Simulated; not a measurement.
# C2F2HfN2O2: single points with varied inputs, part 2 of 2

Gaussian basis; the settings change from run to run. The steps go on from the part before.

### 7 BHLYP/def2-SVP

This run has atoms shaken by 0.03 Å.

The input, in.yaml:

```yaml
crystal:
  periodic: [false, false, false]
  atoms:
    - {symbol: O, position_ang: [3.797937, -0.783949, -0.179946]}
    - {symbol: C, position_ang: [2.695142, -0.428536, -0.256231]}
    - {symbol: N, position_ang: [1.601229, -0.021088, -0.405797]}
    - {symbol: Hf, position_ang: [-0.264928, 0.684522, -0.646457]}
    - {symbol: F, position_ang: [-0.854811, 0.423840, -2.441981]}
    - {symbol: F, position_ang: [-0.334908, 2.579062, -0.270475]}
    - {symbol: N, position_ang: [-1.552287, -0.244981, 0.636269]}
    - {symbol: C, position_ang: [-2.225900, -0.792111, 1.458481]}
    - {symbol: O, position_ang: [-2.918000, -1.380702, 2.119542]}
basis:
  gaussian: {orbitals: def2-SVP}
hamiltonian: {xc: {name: BHLYP}}
```

Run with:

```bash
$ dft run in.yaml --threads 4 --pin off --events-out ev --progress --plain --max-ram 11315MiB
```

Log:

```text
Functional definition: BHLYP
  name "BHLYP"
  cite "Becke, J. Chem. Phys. 98, 1372 (1993) doi:10.1063/1.464304"
  cite "Becke, Phys. Rev. A 38, 3098 (1988) doi:10.1103/PhysRevA.38.3098"
  cite "Lee, Yang & Parr, Phys. Rev. B 37, 785 (1988) doi:10.1103/PhysRevB.37.785"
  parameter a = 0.5
  exchange = (1 - a)*b88_x + a*exact_x
  correlation = lyp_c
1408 factors; integrals over basis functions are off by at most 9.8e-4 eV
mean field evaluation 1: about -15863.2930 eV, gradient 7.9e1 eV
mean field evaluation 2: about -15856.3416 eV, gradient 1.0e2 eV
mean field evaluation 4: about -15874.4517 eV, gradient 4.8e0 eV
mean field evaluation 8: about -15875.1709 eV, gradient 1.6e0 eV
mean field evaluation 16: about -15875.1761 eV, gradient 7.8e-4 eV
mean field -15875.17611920 eV, -583.4019617997 hartree, gradient 6.0e-5 eV, S^2 0.000000; 0 other end points of the search recorded, 0 dependent functions left out
reference -15875.17633270 eV, -583.4019696457 hartree; 36, 36 occupied and 108, 108 virtual orbitals, 1408 factors
Total energy: -15875.17633270 eV, -583.4019696457 hartree
```

It took 2.6 s on 4 threads of Intel Xeon Platinum 8488C, shared host; peak memory 0.59 GiB.

### 8 B97M-V/def2-mTZVPP

Set apart from the defaults: multiplicity 3.

The input, in.yaml:

```yaml
crystal:
  periodic: [false, false, false]
  atoms:
    - {symbol: O, position_ang: [3.826057, -0.797890, -0.153757]}
    - {symbol: C, position_ang: [2.740100, -0.406057, -0.276175]}
    - {symbol: N, position_ang: [1.613659, -0.001000, -0.401773]}
    - {symbol: Hf, position_ang: [-0.270008, 0.697970, -0.633544]}
    - {symbol: F, position_ang: [-0.841168, 0.406437, -2.417131]}
    - {symbol: F, position_ang: [-0.306219, 2.558615, -0.274239]}
    - {symbol: N, position_ang: [-1.511043, -0.263297, 0.641706]}
    - {symbol: C, position_ang: [-2.263486, -0.825680, 1.394215]}
    - {symbol: O, position_ang: [-2.987882, -1.369087, 2.120696]}
basis:
  gaussian: {orbitals: def2-mTZVPP}
magnetization: {spin_polarized: true, initial_magnetization: 2}
hamiltonian: {xc: {name: B97M-V}}
output: {forces: true}
```

Launched as before.

Log, cut to the lines that bear on the results:

```text
Functional definition: B97M-V
  name "B97M-V"
  cite "Mardirossian & Head-Gordon, J. Chem. Phys. 142, 074111 (2015) doi:10.1063/1.4907719"
  cite "Becke, J. Chem. Phys. 107, 8554 (1997) doi:10.1063/1.475007"
  cite "Vydrov & Van Voorhis, J. Chem. Phys. 133, 244103 (2010) doi:10.1063/1.3521275"
  # Of w^i u^j: cxij and so on, Table III.
[...]
  gx(w, u) = cx00 + cx01*u + cx02*u^2 + (cx10 + cx11*u)*w
  gss(w, u) = css00 + css02*u^2 + css10*w + (css32*w^3 + css42*w^4)*u^2
  gos(w, u) = cos00 + cos01*u + cos03*u^3 + cos10*w + cos32*w^3*u^2
[...]
      + integral(e_c_pw_mod_opposite_spin*gos(b97_w_opposite, b97_u_opposite)) + vv10(b, c)
1610 factors; their error is unknown
[...]
mean field -15893.25113098 eV, -584.0662062311 hartree, gradient 7.7e-6 eV, S^2 2.004089; 10 other end points of the search recorded, 0 dependent functions left out
[...]
Total energy: -15893.25119739 eV, -584.0662086715 hartree
Atom 0 at     3.826057    -0.797890    -0.153757 Å, force     1.893397    -0.644771     0.174893 eV/Å
Atom 1 at     2.740100    -0.406057    -0.276175 Å, force    -0.882969     0.398337    -0.179658 eV/Å
Atom 2 at     1.613659    -0.001000    -0.401773 Å, force     0.769231    -0.782496     0.593877 eV/Å
Atom 3 at    -0.270008     0.697970    -0.633544 Å, force    -0.716786     1.852450    -1.681343 eV/Å
Atom 4 at    -0.841168     0.406437    -2.417131 Å, force    -0.252259    -0.465262    -0.872242 eV/Å
Atom 5 at    -0.306219     2.558615    -0.274239 Å, force     0.085843     0.894898     0.482127 eV/Å
Atom 6 at    -1.511043    -0.263297     0.641706 Å, force    -0.134363    -0.857868     0.895105 eV/Å
Atom 7 at    -2.263486    -0.825680     1.394215 Å, force     0.529890     0.516537    -0.650792 eV/Å
Atom 8 at    -2.987882    -1.369087     2.120696 Å, force    -1.291983    -0.911826     1.238032 eV/Å
Dipole moment:     0.065108    -0.168109     0.152572 e Å
```

Wall time 56 s (4 threads of Intel Xeon Platinum 8488C, shared host); peak memory 1.1 GiB.

Largest force 2.602 eV/Å, dipole 1.13 D, ⟨S²⟩ 2.004.

### 9 MP2/def2-TZVP

Options: unrestricted orbitals.

in.yaml, as its differences from that of step 8:

```diff
@@ -13,5 +13,6 @@
 basis:
-  gaussian: {orbitals: def2-mTZVPP}
-magnetization: {spin_polarized: true, initial_magnetization: 2}
-hamiltonian: {xc: {name: B97M-V}}
+  gaussian: {orbitals: def2-TZVP}
+magnetization: {spin_polarized: true, initial_magnetization: 0}
+hamiltonian: {xc: {name: HF}}
+correlation: {method: mp2}
 output: {forces: true}
```

The command is unchanged.

Log, cut to the lines that bear on the results:

```text
Functional definition: HF
  name "HF"
  cite "Fock, Z. Phys. 61, 126 (1930) doi:10.1007/BF01340294"
  parent pbe
[...]
1980 factors; integrals over basis functions are off by at most 9.2e-4 eV
[...]
mean field -15817.63260669 eV, -581.2872767195 hartree, gradient 2.8e-6 eV, S^2 0.000000; 0 other end points of the search recorded, 0 dependent functions left out
8 core orbitals not correlated: weight in the atoms' cores, before any rotation towards them, 1.000 or more for the frozen orbitals, at most 0.000 for the correlated occupied ones
reference -15817.63260669 eV, -581.2872767195 hartree; 28, 28 occupied and 252, 252 virtual orbitals, 1980 factors
second order -51.74839471 eV of doubles, -0.00000000 eV of singles
[...]
Total energy: -15869.38100140 eV, -583.1889951487 hartree
Atom 0 at     3.826057    -0.797890    -0.153757 Å, force     1.129985    -0.407588     0.127273 eV/Å
Atom 1 at     2.740100    -0.406057    -0.276175 Å, force    -0.088669     0.032002    -0.010041 eV/Å
Atom 2 at     1.613659    -0.001000    -0.401773 Å, force    -0.857852     0.311077    -0.098260 eV/Å
Atom 3 at    -0.270008     0.697970    -0.633544 Å, force     0.041139    -0.106001     0.096349 eV/Å
Atom 4 at    -0.841168     0.406437    -2.417131 Å, force    -0.092548    -0.038854    -0.286943 eV/Å
Atom 5 at    -0.306219     2.558615    -0.274239 Å, force    -0.008402     0.299614     0.050134 eV/Å
Atom 6 at    -1.511043    -0.263297     0.641706 Å, force     0.571093     0.430721    -0.575128 eV/Å
Atom 7 at    -2.263486    -0.825680     1.394215 Å, force     0.059175     0.044584    -0.059411 eV/Å
Atom 8 at    -2.987882    -1.369087     2.120696 Å, force    -0.753922    -0.565554     0.756026 eV/Å
Dipole moment:    -0.025017     0.064700    -0.058739 e Å
```

It took 32 s on 4 threads of Intel Xeon Platinum 8488C, shared host; peak memory 1.5 GiB.

Largest force 1.208 eV/Å, dipole 0.44 D, ⟨S²⟩ 0.000.

### 10 r2SCAN/ANO-RCC-VTZP

Options: unrestricted orbitals, D3(BJ) dispersion.

in.yaml, as its differences from that of step 9:

```diff
@@ -13,6 +13,5 @@
 basis:
-  gaussian: {orbitals: def2-TZVP}
+  gaussian: {orbitals: ANO-RCC-VTZP}
 magnetization: {spin_polarized: true, initial_magnetization: 0}
-hamiltonian: {xc: {name: HF}}
-correlation: {method: mp2}
+hamiltonian: {xc: {name: r2SCAN}, dispersion: d3bj}
 output: {forces: true}
```

The command is unchanged.

Log, cut to the lines that bear on the results:

```text
Warning: the engine holds no damping parameters fitted to this dispersion correction and functional, so the run takes those fitted to r2scan beside the three-body term, which d3bj leaves out (hamiltonian.dispersion, under Limitations)
Functional definition: r2SCAN
  name "r2SCAN"
  cite "Furness, Kaplan, Ning, Perdew & Sun, J. Phys. Chem. Lett. 11, 8208 (2020) doi:10.1021/acs.jpclett.0c02405"
  cite "Furness, Kaplan, Ning, Perdew & Sun, J. Phys. Chem. Lett. 11, 9248 (2020) doi:10.1021/acs.jpclett.0c03077"
  parent r2scan
[...]
2665 factors; their error is unknown
[...]
mean field -424955.38158636 eV, -15616.8222281956 hartree, gradient 4.6e-5 eV, S^2 0.000000; 0 other end points of the search recorded, 0 dependent functions left out
[...]
reference -424955.38162520 eV, -15616.8222296229 hartree; 66, 66 occupied and 278, 278 virtual orbitals, 2665 factors
Total energy: -424955.44053423 eV, -15616.8243944899 hartree
Relativity: scalar
Atom 0 at     3.826057    -0.797890    -0.153757 Å, force     0.419153    -0.152256     0.048296 eV/Å
Atom 1 at     2.740100    -0.406057    -0.276175 Å, force    -0.184581     0.070306    -0.024570 eV/Å
Atom 2 at     1.613659    -0.001000    -0.401773 Å, force    -0.665198     0.252399    -0.087432 eV/Å
Atom 3 at    -0.270008     0.697970    -0.633544 Å, force     0.009844    -0.025196     0.022995 eV/Å
Atom 4 at    -0.841168     0.406437    -2.417131 Å, force     0.139990     0.083722     0.440189 eV/Å
Atom 5 at    -0.306219     2.558615    -0.274239 Å, force     0.005164    -0.458749    -0.099880 eV/Å
Atom 6 at    -1.511043    -0.263297     0.641706 Å, force     0.434169     0.344645    -0.454595 eV/Å
Atom 7 at    -2.263486    -0.825680     1.394215 Å, force     0.120329     0.096068    -0.126370 eV/Å
Atom 8 at    -2.987882    -1.369087     2.120696 Å, force    -0.278870    -0.210939     0.281367 eV/Å
Dipole moment:    -0.018990     0.049135    -0.044609 e Å
```

It took 44 s on 4 threads of Intel Xeon Platinum 8488C, shared host; peak memory 1.6 GiB.

Largest force 0.717 eV/Å, dipole 0.33 D, ⟨S²⟩ 0.000.

### 11 The runs in one table

| level | charge | multiplicity | geometry | functions | energy (eV) | time |
| --- | --- | --- | --- | --- | --- | --- |
| PBE-QIDH/def2-TZVPD | 0 | 1 | relaxed | 351 | -15892.273 | 39 s |
| PBEsol/def2-TZVP | 0 | 1 | relaxed, point charge | 288 | -15838.895 | 2.3 s |
| wB97X/def2-SVP | -1 | 2 | relaxed, point charge | 144 | -15879.496 | 62 s |
| PBE0-DH/def2-SVPD | 0 | 1 | relaxed | 207 | -15867.732 | 17 s |
| RPBE/def2-SVPD | 0 | 1 | shaken | 207 | -15885.435 | 2.2 s |
| BHLYP/def2-SVP | 0 | 1 | shaken | 144 | -15875.176 | 2.6 s |
| B97M-V/def2-mTZVPP | 0 | 3 | relaxed | 218 | -15893.251 | 56 s |
| MP2/def2-TZVP | 0 | 1 | relaxed | 288 | -15869.381 | 32 s |
| r2SCAN/ANO-RCC-VTZP | 0 | 1 | relaxed | 344 | -424955.441 | 44 s |

### 12 Results

This closing draws on all 2 parts.

| quantity | value |
| --- | --- |
| runs | 9 |
| quickest | RPBE/def2-SVPD, 2.2 s |
| slowest | wB97X/def2-SVP, 62 s |
| spread of total energies, same state and geometry | 409087.7 eV |
| dipole, same state and geometry | 0.33 to 0.44 D |

What this shows: Run time spans a factor of 28, from RPBE/def2-SVPD to wB97X/def2-SVP. The jobs differ in tasks and options as well as level. The totals spread over 409088 eV; they can't be compared across methods or bases. Some of these runs are scalar-relativistic and others not, which shifts the totals of all-electron atoms past neon by several eV an atom and more; core potentials, where a basis has them, take the core out of the total altogether. At the PBE0-D4/def2-TZVP geometry and in the same state, the sound runs without point charges leave forces up to 1.21 eV/Å (MP2/def2-TZVP). At that geometry and state the dipole changes by 32 % between the lowest and highest value.
